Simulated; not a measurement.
**Tm2N: a trial structure relaxed**

The task: take a trial cell of Tm2N to zero force and stress.

Computed with an electronic-structure code (DFT PBE, scalar-relativistic, plane waves, PAW; 4f electrons in the core of a trivalent norm-conserving potential, unless a step's input says otherwise).

### 1 The structure to begin with

Symmetry: Pn-3m, No. 224, cubic system. The conventional cell has a = 4.947 Å, b = 4.947 Å, c = 4.947 Å, α = 90.00°, β = 90.00°, γ = 90.00°. Tm (site symmetry -3m) has 2 N at 2.14 Å in its first shell of neighbours. N (site symmetry -43m) has 4 Tm at 2.14 Å in its first shell of neighbours.

Structure file:

```
CELL_PARAMETERS angstrom
4.94691 0.00000 0.00000
0.00000 4.94691 0.00000
0.00000 0.00000 4.94691
ATOMIC_POSITIONS crystal
Tm 0.25000 0.75000 0.25000
Tm 0.75000 0.25000 0.25000
Tm 0.25000 0.25000 0.75000
Tm 0.75000 0.75000 0.75000
N 0.00000 0.00000 0.00000
N 0.50000 0.50000 0.50000
```

The cell is invented: species swapped into a database cell of Ti2H (Pn-3m, No. 224), with Tm on the Ti sites and N on the H sites. Its size is a rough estimate.

### 2 The guess as it stands, on a coarse mesh

The input, input.yaml:

```yaml
crystal:
  lattice:
    - [4.94690704, 0.0, 0.0]
    - [0.0, 4.94690704, 0.0]
    - [0.0, 0.0, 4.94690704]
  atoms:
    - { symbol: Tm, position: [0.25, 0.75, 0.25] }
    - { symbol: Tm, position: [0.75, 0.25, 0.25] }
    - { symbol: Tm, position: [0.25, 0.25, 0.75] }
    - { symbol: Tm, position: [0.75, 0.75, 0.75] }
    - { symbol: "N", position: [0.0, 0.0, 0.0] }
    - { symbol: "N", position: [0.5, 0.5, 0.5] }
basis:
  ecutwfc: 690
kpoints:
  mp_grid: { grid: [4, 4, 4] }
hamiltonian:
  xc: pbe
  pseudopotentials:
    kind: paw
    paw: { Tm: "pseudopotentials/pbe/nc/lanthanide_3plus/Tm.nc.paw" }
scf:
  occupations: { method: gaussian, width: 0.1 }
  lower_state_search: "off"
output:
  forces: true
  stress: true
  eigenvalues: true
```

Command:

```
$ dft run input.yaml --threads 1 --pin off --max-ram 2560MiB --backend cpu --events-out ev --progress --plain --runs-dir out
```

The program printed, shortened:

```text
Warning: RAYON_NUM_THREADS=1 ignored (pool sized by the plan → 1); use --threads N
Tm: read from a norm-conserving record beside PAW files; such a site has no one-centre terms, and under a hybrid no exact exchange with its core (scaled_semilocal), whatever hamiltonian.pseudopotentials.frozen_core_exchange says
[...]
Pseudopotentials: kind: paw
Pseudopotential: Tm, nc, valence charge 11, recommended cutoff 680.284656 eV (normal), <dir>
Pseudopotential: N, paw, valence charge 5, recommended cutoff 420 eV (normal), N.paw
Functional definition: PBE
[...]
Crystal: 6 atoms, lattice volume = 121.060 Å³
Basis set: ecut = 690 eV, 4945 PW (Γ), exchange–correlation on 90×90×90 points (8 copies of the dense FFT grid, shifted against one another)
Bands: 33, of which v1, the nominal top of the filled ones, is band 27 counted from 1 (26 counted from 0)
Symmetry: 48 space group operations
Space group: Pn-3m (ITA 224), of the structure as read, at distance tolerance 4.9e-5 Å
k-points: 10 of 64
[...]
SCF iter   1: F=—  HF=-5764.607630 eV  |F-HF|=—  |Δ(HF+E_count)|=         —  Δρ=4.61e-2  dr2=4.38e0  ethr=3.10e-3  ⟨swp⟩=6.2  Hψ=1363  notcnv=0
[...]
SCF iter   8: F=-5763.723316 eV  HF=-5763.723316 eV  |F-HF|=6.66e-8  |Δ(HF+E_count)|=   2.56e-8  Δρ=6.42e-6  dr2=9.09e-8  ethr=1.85e-10  ⟨swp⟩=8.7  Hψ=1462  notcnv=0
[...]
SCF converged after 8 iterations
Free energy (F): -5763.723316 eV
[...]
E sigma→0 (E₀):  -5763.713001 eV
Entropy (-TS):   -0.020630 eV (-3.438 meV/atom)
Fermi energy:    11.110730 eV
[...]
--- Forces (eV/Å), atoms counted from 1 ---
  atom   1  Tm     0.00000000    -0.00000000     0.00000000
  atom   2  Tm     0.00000000    -0.00000000    -0.00000000
  atom   3  Tm     0.00000000    -0.00000000    -0.00000000
  atom   4  Tm     0.00000000    -0.00000000    -0.00000000
  atom   5  N      0.00000000     0.00000000     0.00000000
  atom   6  N      0.00000000     0.00000000     0.00000000
[...]
--- Stress (GPa, compression-positive) ---
       11.678646       0.000000       0.000000
       -0.000000      11.678646       0.000000
        0.000000       0.000000      11.678646
  P = ⅓ Tr σ = 11.6786 GPa (116.786 kbar)
--- Band table (eV; the first three rows and the last of 10) ---
[...]
```

Run time: 14 s. Hardware: 1 thread of AMD EPYC (Zen 3), shared host; peak memory 0.42 GiB.

From the probe: pressure 11.7 GPa, largest force 0.00 eV/Å, gap on this mesh none (metal). A guess like this is first relaxed loosely on the coarse mesh.

### 3 Rough relaxation on the coarse mesh

Changes to input.yaml since step 2:

```diff
@@ -28 +28,6 @@
   eigenvalues: true
+relax:
+  adjacent_minimum: "off"
+  f_tol: 0.04
+  max_steps: 70
+  cell: { stress_tol: 0.4 }
```

Command:

```
$ dft run input.yaml --threads 1 --pin off --max-ram 2560MiB --backend cpu --events-out ev --progress --plain --runs-dir out
```

The program printed:

```text
Warning: RAYON_NUM_THREADS=1 ignored (pool sized by the plan → 1); use --threads N
Tm: read from a norm-conserving record beside PAW files; such a site has no one-centre terms, and under a hybrid no exact exchange with its core (scaled_semilocal), whatever hamiltonian.pseudopotentials.frozen_core_exchange says
Engine: dft, x86_64-unknown-linux-gnu
[... 4 set-up lines as earlier in the session ...]
  parameter kappa = 0.804
  parameter beta = 0.06672455060314922
  exchange = pbe_x(kappa = kappa, mu = beta*pi^2/3)
  correlation = pbe_c(beta = beta)
Crystal: 6 atoms, lattice volume = 121.060 Å³
Basis set: ecut = 690 eV, 4945 PW (Γ), exchange–correlation on 90×90×90 points (8 copies of the dense FFT grid, shifted against one another)
Bands: 33, of which v1, the nominal top of the filled ones, is band 27 counted from 1 (26 counted from 0)
[... 2 set-up lines as earlier in the session ...]
k-points: 10 of 64
Non-local potential: Tm, projectors of the file, l = 0: 2, l = 1: 2, l = 2: 2, l = 3: 1
Non-local potential: N, projectors of the file, l = 0: 2, l = 1: 2, l = 2: 1
PAW form: soft (Blöchl's): semilocal exchange-correlation on the pseudo side does not see the compensation charge
PAW one-centre angular grid: N, 110 points (default); XC on 64 Gauss nodes
Initial density: superposition of atomic densities (chi_scale 0.1, normalization cell, long waves kept (reshape's long-wave potential 0.00 eV rms))
Initial wavefunctions: pseudopotential atomic-orbital guess
Functional: x = pbe(κ = 0.804, μ = 0.2195149727645171), c = pbe(β = 0.06672455060314922)
SCF iter   1: F=—  HF=-5764.607630 eV  |F-HF|=—  |Δ(HF+E_count)|=         —  Δρ=4.61e-2  dr2=4.38e0  ethr=3.10e-3  ⟨swp⟩=6.2  Hψ=1363  notcnv=0
preconditioner: auto → Kerker (q_TF=auto, 2.385 Å⁻¹)  [metal: Δε(μ)=0.042 eV  Ē_g=6.678 eV  σ=0.100 eV  W_gap=0.23  n_scr=26 (ndim 8)  ℏωp=15.8 eV  f_vac=0.000  D(μ)=3.58/eV (n_scr^D=26)]
SCF iter   2: F=—  HF=-5763.842735 eV  |F-HF|=—  |Δ(HF+E_count)|=   7.65e-1  Δρ=2.24e-2  dr2=4.56e-1  ethr=3.10e-3  ⟨swp⟩=2.3  Hψ=570  notcnv=0  defer=8
SCF iter   3: F=—  HF=-5763.769399 eV  |F-HF|=—  |Δ(HF+E_count)|=   7.33e-2  Δρ=1.11e-2  dr2=1.97e-1  ethr=8.45e-4  ⟨swp⟩=1.8  Hψ=424  notcnv=0  defer=8
SCF iter   4: F=—  HF=-5763.722815 eV  |F-HF|=—  |Δ(HF+E_count)|=   4.66e-2  Δρ=2.21e-3  dr2=4.52e-3  ethr=3.65e-4  ⟨swp⟩=2.9  Hψ=608  notcnv=0  defer=8
SCF iter   5: F=—  HF=-5763.723591 eV  |F-HF|=—  |Δ(HF+E_count)|=   7.76e-4  Δρ=8.73e-4  dr2=1.40e-3  ethr=8.38e-6  ⟨swp⟩=2.1  Hψ=510  notcnv=0  defer=8
SCF iter   6: F=—  HF=-5763.723388 eV  |F-HF|=—  |Δ(HF+E_count)|=   2.04e-4  Δρ=8.16e-5  dr2=6.70e-6  ethr=2.59e-6  ⟨swp⟩=2.0  Hψ=410  notcnv=0  defer=8
SCF iter   7: F=—  HF=-5763.723316 eV  |F-HF|=—  |Δ(HF+E_count)|=   7.17e-5  Δρ=2.46e-5  dr2=1.23e-6  ethr=1.24e-8  ⟨swp⟩=2.4  Hψ=503  notcnv=0  defer=8
SCF iter   8: F=-5763.723316 eV  HF=-5763.723316 eV  |F-HF|=6.62e-8  |Δ(HF+E_count)|=   2.62e-8  Δρ=6.41e-6  dr2=9.05e-8  ethr=1.85e-10  ⟨swp⟩=8.8  Hψ=1473  notcnv=0
SCF 1 converged in 8 iterations: F = -5763.723316 eV  dr2 = 9.05e-8
relax step   1: F+E_penalty+E_count = -5763.72331574 eV  Δ(F+E_penalty+E_count) = +0.000e0 eV  max|allowed force component| = 2.313e-18 eV/Å  Δτ_max = 0.0000 Å  P = +11.679 GPa  Ω = 121.060 Å³  (8 SCF iters, dr2 threshold 1.00e-7 eV, accepted)
Crystal: 6 atoms, lattice volume = 139.616 Å³
Basis set: ecut = 690 eV, 5743 PW (Γ), exchange–correlation on 90×90×90 points (8 copies of the dense FFT grid, shifted against one another)
Initial density: handed on by an earlier stage of this run
Initial wavefunctions: those handed on with the density
iter 1 solved again at ethr=1.09e-3 eV; its pass at ethr=3.10e-3 eV (dr2=5.90e-1 eV) is discarded
SCF iter   1: F=—  HF=-5764.226403 eV  |F-HF|=—  |Δ(HF+E_count)|=         —  Δρ=1.71e-2  dr2=6.04e-1  ethr=1.09e-3  ⟨swp⟩=1.0  Hψ=1901  notcnv=0
preconditioner: auto → Resta (q_TF=auto, 2.329 Å⁻¹)  ε∞=8.3  [insulator: Δε(μ)=0.119 eV  Ē_g=5.470 eV  σ=0.100 eV  W_gap=0.60  n_scr=26 (ndim 8)  ℏωp=14.7 eV  f_vac=0.000  D(μ)=6.22/eV (n_scr^D=56)  ε∞_Penn≈8.3]
SCF iter   2: F=—  HF=-5764.133833 eV  |F-HF|=—  |Δ(HF+E_count)|=   9.26e-2  Δρ=4.93e-3  dr2=6.28e-2  ethr=1.09e-3  ⟨swp⟩=2.0  Hψ=453  notcnv=0
SCF iter   3: F=—  HF=-5764.122621 eV  |F-HF|=—  |Δ(HF+E_count)|=   1.12e-2  Δρ=1.52e-3  dr2=5.56e-3  ethr=1.16e-4  ⟨swp⟩=2.0  Hψ=394  notcnv=0
SCF iter   4: F=—  HF=-5764.121391 eV  |F-HF|=—  |Δ(HF+E_count)|=   1.23e-3  Δρ=2.40e-4  dr2=5.82e-5  ethr=1.03e-5  ⟨swp⟩=2.8  Hψ=601  notcnv=0
SCF iter   5: F=—  HF=-5764.121327 eV  |F-HF|=—  |Δ(HF+E_count)|=   6.39e-5  Δρ=4.69e-5  dr2=3.32e-6  ethr=1.08e-7  ⟨swp⟩=2.0  Hψ=590  notcnv=0
SCF iter   6: F=-5764.121328 eV  HF=-5764.121328 eV  |F-HF|=8.64e-8  |Δ(HF+E_count)|=   1.15e-6  Δρ=1.08e-5  dr2=1.96e-7  ethr=1.11e-9  ⟨swp⟩=8.8  Hψ=1575  notcnv=0
SCF 2 converged in 6 iterations: F = -5764.121328 eV  dr2 = 1.96e-7
relax step   2: F+E_penalty+E_count = -5764.12132826 eV  Δ(F+E_penalty+E_count) = -3.980e-1 eV  max|allowed force component| = 2.641e-17 eV/Å  Δτ_max = 0.0000 Å  P = -2.729 GPa  Ω = 139.616 Å³  energy of the carried Pulay correction = -3.465e-2 eV  (6 SCF iters, dr2 threshold 6.00e-7 eV, accepted)
Crystal: 6 atoms, lattice volume = 135.679 Å³
Basis set: ecut = 690 eV, 5575 PW (Γ), exchange–correlation on 90×90×90 points (8 copies of the dense FFT grid, shifted against one another)
iter 1 solved again at ethr=3.04e-5 eV; its pass at ethr=3.10e-3 eV (dr2=1.64e-2 eV) is discarded
SCF iter   1: F=—  HF=-5764.170029 eV  |F-HF|=—  |Δ(HF+E_count)|=         —  Δρ=2.93e-3  dr2=1.68e-2  ethr=3.04e-5  ⟨swp⟩=1.9  Hψ=1729  notcnv=0
preconditioner: auto → Kerker (q_TF=auto, 2.340 Å⁻¹)  [metal: Δε(μ)=0.096 eV  Ē_g=5.753 eV  σ=0.100 eV  W_gap=0.49  n_scr=26 (ndim 8)  ℏωp=15.0 eV  f_vac=0.000  D(μ)=5.21/eV (n_scr^D=32)]
SCF iter   2: F=—  HF=-5764.167257 eV  |F-HF|=—  |Δ(HF+E_count)|=   2.77e-3  Δρ=9.81e-4  dr2=1.27e-3  ethr=3.04e-5  ⟨swp⟩=2.0  Hψ=438  notcnv=0
preconditioner: auto → Resta (q_TF=auto, 2.340 Å⁻¹)  ε∞=7.8  [insulator: Δε(μ)=0.099 eV  Ē_g=5.718 eV  σ=0.100 eV  W_gap=0.51  n_scr=26 (ndim 8)  ℏωp=15.0 eV  f_vac=0.000  D(μ)=5.30/eV (n_scr^D=32)  ε∞_Penn≈7.8]
SCF iter   3: F=—  HF=-5764.167018 eV  |F-HF|=—  |Δ(HF+E_count)|=   2.39e-4  Δρ=4.50e-4  dr2=4.52e-4  ethr=2.34e-6  ⟨swp⟩=2.0  Hψ=427  notcnv=0
SCF iter   4: F=—  HF=-5764.166808 eV  |F-HF|=—  |Δ(HF+E_count)|=   2.09e-4  Δρ=9.47e-5  dr2=1.94e-5  ethr=8.37e-7  ⟨swp⟩=3.0  Hψ=570  notcnv=0
SCF iter   5: F=-5764.166806 eV  HF=-5764.166806 eV  |F-HF|=1.14e-7  |Δ(HF+E_count)|=   2.85e-6  Δρ=1.25e-5  dr2=3.78e-7  ethr=1.11e-9  ⟨swp⟩=4.6  Hψ=1750  notcnv=0
SCF 3 converged in 5 iterations: F = -5764.166806 eV  dr2 = 3.78e-7
relax step   3: F+E_penalty+E_count = -5764.16680552 eV  Δ(F+E_penalty+E_count) = -4.548e-2 eV  max|allowed force component| = 2.776e-17 eV/Å  Δτ_max = 0.0000 Å  P = -0.360 GPa  Ω = 135.679 Å³  energy of the carried Pulay correction = -2.771e-2 eV  (5 SCF iters, dr2 threshold 6.00e-7 eV, accepted)
Initial wavefunctions: pseudopotential atomic-orbital guess (no wavefunctions were taken with the density)
iter 1 solved again at ethr=3.19e-7 eV; its pass at ethr=3.10e-3 eV (dr2=1.72e-4 eV) is discarded
SCF iter   1: F=—  HF=-5764.215978 eV  |F-HF|=—  |Δ(HF+E_count)|=         —  Δρ=6.91e-4  dr2=4.17e-5  ethr=3.19e-7  ⟨swp⟩=3.1  Hψ=2342  notcnv=0
preconditioner: auto → Resta (q_TF=auto, 2.340 Å⁻¹)  ε∞=7.8  [insulator: Δε(μ)=0.101 eV  Ē_g=5.722 eV  σ=0.100 eV  W_gap=0.52  n_scr=26 (ndim 8)  ℏωp=15.0 eV  f_vac=0.000  D(μ)=5.30/eV (n_scr^D=32)  ε∞_Penn≈7.8]
SCF iter   2: F=—  HF=-5764.216093 eV  |F-HF|=—  |Δ(HF+E_count)|=   1.15e-4  Δρ=3.58e-4  dr2=1.11e-5  ethr=7.71e-8  ⟨swp⟩=1.2  Hψ=377  notcnv=0
SCF iter   3: F=—  HF=-5764.216137 eV  |F-HF|=—  |Δ(HF+E_count)|=   4.38e-5  Δρ=7.59e-6  dr2=5.17e-8  ethr=2.06e-8  ⟨swp⟩=2.0  Hψ=563  notcnv=0
SCF iter   4: F=—  HF=-5764.216062 eV  |F-HF|=—  |Δ(HF+E_count)|=   7.44e-5  Δρ=5.35e-6  dr2=4.71e-8  ethr=7.11e-12  ⟨swp⟩=7.0  Hψ=1455  notcnv=0
SCF iter   5: F=-5764.216062 eV  HF=-5764.216062 eV  |F-HF|=2.63e-10  |Δ(HF+E_count)|=   6.53e-9  Δρ=1.11e-6  dr2=1.37e-9  ethr=7.11e-12  ⟨swp⟩=3.3  Hψ=1299  notcnv=0
SCF 4 converged in 5 iterations: F = -5764.216062 eV  dr2 = 1.37e-9
relax step   4: F+E_penalty+E_count = -5764.21606238 eV  Δ(F+E_penalty+E_count) = -4.926e-2 eV  max|allowed force component| = 2.737e-17 eV/Å  Δτ_max = 0.0000 Å  P = +0.148 GPa  Ω = 135.679 Å³  stress off target by 1.48e-1 GPa  SCF on the basis re-selected at this cell (its energy is not comparable with the rows above)  (5 SCF iters)
basis re-selected at this cell: Δ(F+E_penalty+E_count) = -4.926e-2 eV, ΔP = +0.508 GPa vs the last step (what re-selecting the basis moved, of the pressure what is left beyond the Pulay correction that the steps carried, after the strain that the cell walked since its last selection, with what the two solves' SCF thresholds leave and, on support functions, any second-order correction that the steps lacked; it is no measure of the basis error at this ecutwfc). This SCF's stress stands 1.48e-1 GPa from its target on what of the cell is left free (relax.cell.stress_tol is 4.00e-1 GPa) and its largest allowed force component is 2.74e-17 eV/Å (relax.f_tol is 4.00e-2 eV/Å): within both
SCF converged after 5 iterations
Free energy (F): -5764.216062 eV
Harris-Foulkes:  -5764.216062 eV  (|F-HF|=2.63e-10)
Internal energy: -5764.189549 eV  (E = F + TS)
E sigma→0 (E₀):  -5764.202806 eV
Entropy (-TS):   -0.026513 eV (-4.419 meV/atom)
Fermi energy:    9.695415 eV
--- Per-component energies (eV) ---
  E_band       = -587.501037
  E_kinetic    = 1507.820983
  E_local      = -2995.085541  (includes V_loc(G=0)·N_el)
  E_nonlocal   = 20.873576
  E_hartree    = 956.238159
  E_xc         = -1388.792750
  E_vxc        = -996.229254  (∫ρ·V_xc dr)
  E_paw        = -253.833834  (= ΣΔE_a)
  E_vpaw       = -37.355713  (= ΣTr[D̂ρ^β])
  E_aug_tail   = 0.000004  (compensation charges beyond the density's cutoff)
  E_ewald      = -3611.410147
  E_smearing   = -0.026513  (= −TS)
  E_closure    = 0.000000  (closes the sum)
  Σ components = -5764.216062   (vs F -5764.216062, Δ=0.00e0)
--- Forces (eV/Å), atoms counted from 1 ---
  atom   1  Tm    -0.00000000     0.00000000    -0.00000000
  atom   2  Tm     0.00000000    -0.00000000    -0.00000000
  atom   3  Tm    -0.00000000    -0.00000000    -0.00000000
  atom   4  Tm    -0.00000000    -0.00000000     0.00000000
  atom   5  N      0.00000000     0.00000000    -0.00000000
  atom   6  N     -0.00000000     0.00000000     0.00000000
  max |Σ_I F_I| component: 5.78e-18 eV/Å
--- Stress (GPa, compression-positive) ---
        0.148356      -0.000000      -0.000000
       -0.000000       0.148356       0.000000
       -0.000000       0.000000       0.148356
  P = ⅓ Tr σ = 0.1484 GPa (1.484 kbar)
--- Band table (eV; the first three rows and the last of 10) ---
  k-point 0: bands = ["-42.4248", "-42.3924", "-42.3924", "-42.3924", "-15.5827", "-15.5722", "-15.5722", "-15.3502", "-15.3502", "-15.3502", "-15.2857", "-15.2857", "-15.2857", "-15.0020", "-15.0020", "-15.0020", "-4.1779", "-2.1570", "5.4034", "5.4034", "5.4034", "5.6999", "8.5026", "8.5026", "8.5026", "9.2330", "9.2330", "9.7339", "9.7339", "9.7339", "11.4457", "11.4457", "14.0519"]
  k-point 1: bands = ["-42.4200", "-42.3972", "-42.3924", "-42.3924", "-15.5403", "-15.5329", "-15.5043", "-15.3834", "-15.3431", "-15.3431", "-15.3296", "-15.2849", "-15.2849", "-15.0954", "-15.0130", "-15.0130", "-3.9037", "-2.4851", "5.7150", "5.7343", "5.7343", "5.9997", "7.8309", "7.8309", "8.0661", "9.2915", "9.4699", "9.9096", "10.3955", "10.3955", "10.9780", "11.0813", "13.3478"]
  k-point 2: bands = ["-42.4086", "-42.4086", "-42.3924", "-42.3924", "-15.4623", "-15.4623", "-15.4328", "-15.4328", "-15.3366", "-15.3366", "-15.3078", "-15.3078", "-15.2826", "-15.2826", "-15.0246", "-15.0246", "-3.2199", "-3.2199", "6.2395", "6.2395", "6.3678", "6.3678", "6.9994", "6.9994", "8.1606", "8.1606", "10.1252", "10.1252", "10.7982", "10.7982", "11.2989", "11.2989", "12.5494"]
  k-point 9: bands = ["-42.4023", "-42.3998", "-42.3998", "-42.3998", "-15.6070", "-15.5875", "-15.5875", "-15.5875", "-15.2625", "-15.2625", "-15.2625", "-15.2619", "-15.2619", "-14.9983", "-14.9983", "-14.9983", "-4.0895", "-2.1855", "5.6119", "5.6119", "5.6119", "7.6987", "7.6987", "7.6987", "8.3871", "8.3871", "8.3871", "11.7520", "11.7520", "11.7520", "11.8139", "11.8139", "12.0535"]
--- Relaxed structure (3 steps of the walk, 3 accepted, 1 SCFs on fresh bases) ---
  F+E_penalty+E_count = -5764.21606238 eV   max|allowed force component| = 2.737e-17 eV/Å   (the final SCF, on the basis selected at the relaxed cell)
  cell:  # Å, volume = 135.6785 Å³
    - [5.138508321542115, -2.0703746902162782e-33, -4.365441207277735e-33]
    - [-1.5567933717130154e-33, 5.138508321542115, 0.0]
    - [-3.2098832406453926e-33, 0.0, 5.138508321542115]
  atoms:
    - { symbol: Tm, position: [0.25, 0.75, 0.25] }
    - { symbol: Tm, position: [0.75, 0.25, 0.25] }
    - { symbol: Tm, position: [0.25, 0.25, 0.75] }
    - { symbol: Tm, position: [0.75, 0.75, 0.75] }
    - { symbol: N, position: [1.2096463638482471e-33, -4.737149340984213e-34, 1.4024983334879855e-35] }
    - { symbol: N, position: [0.5, 0.5, 0.5] }
```

Run time: 53 s. Hardware: 1 thread of AMD EPYC (Zen 3), shared host; peak memory 0.46 GiB.

The steps of the relaxation:

```csv
step,E - E(step 1) (eV/cell),largest force component (eV/Å),pressure (GPa),volume (Å³)
1,0.0000,0.0000,11.68,121.06
2,-0.3980,0.0000,-2.73,139.62
3,-0.4435,0.0000,-0.36,135.68
4,-0.4927,0.0000,0.15,135.68
```

Step 1 is the start. Step 4 repeats the geometry before it on a plane-wave basis chosen anew for that cell, so its energy need not be comparable with the rows above.

|  | before | after | change |
| --- | --- | --- | --- |
| a (Å) | 4.947 | 5.139 | +3.9 % |
| b (Å) | 4.947 | 5.139 | +3.9 % |
| c (Å) | 4.947 | 5.139 | +3.9 % |
| volume (Å³/atom) | 20.18 | 22.61 | +12.1 % |
| shortest distance (Å) | 2.142 | 2.225 | +3.9 % |
| space group (0.01 Å) | Pn-3m | Pn-3m | same |

The run keeps the 48 symmetry operations of the start, so it could not have lowered the symmetry.

(Part 1 of 2 ends here.)
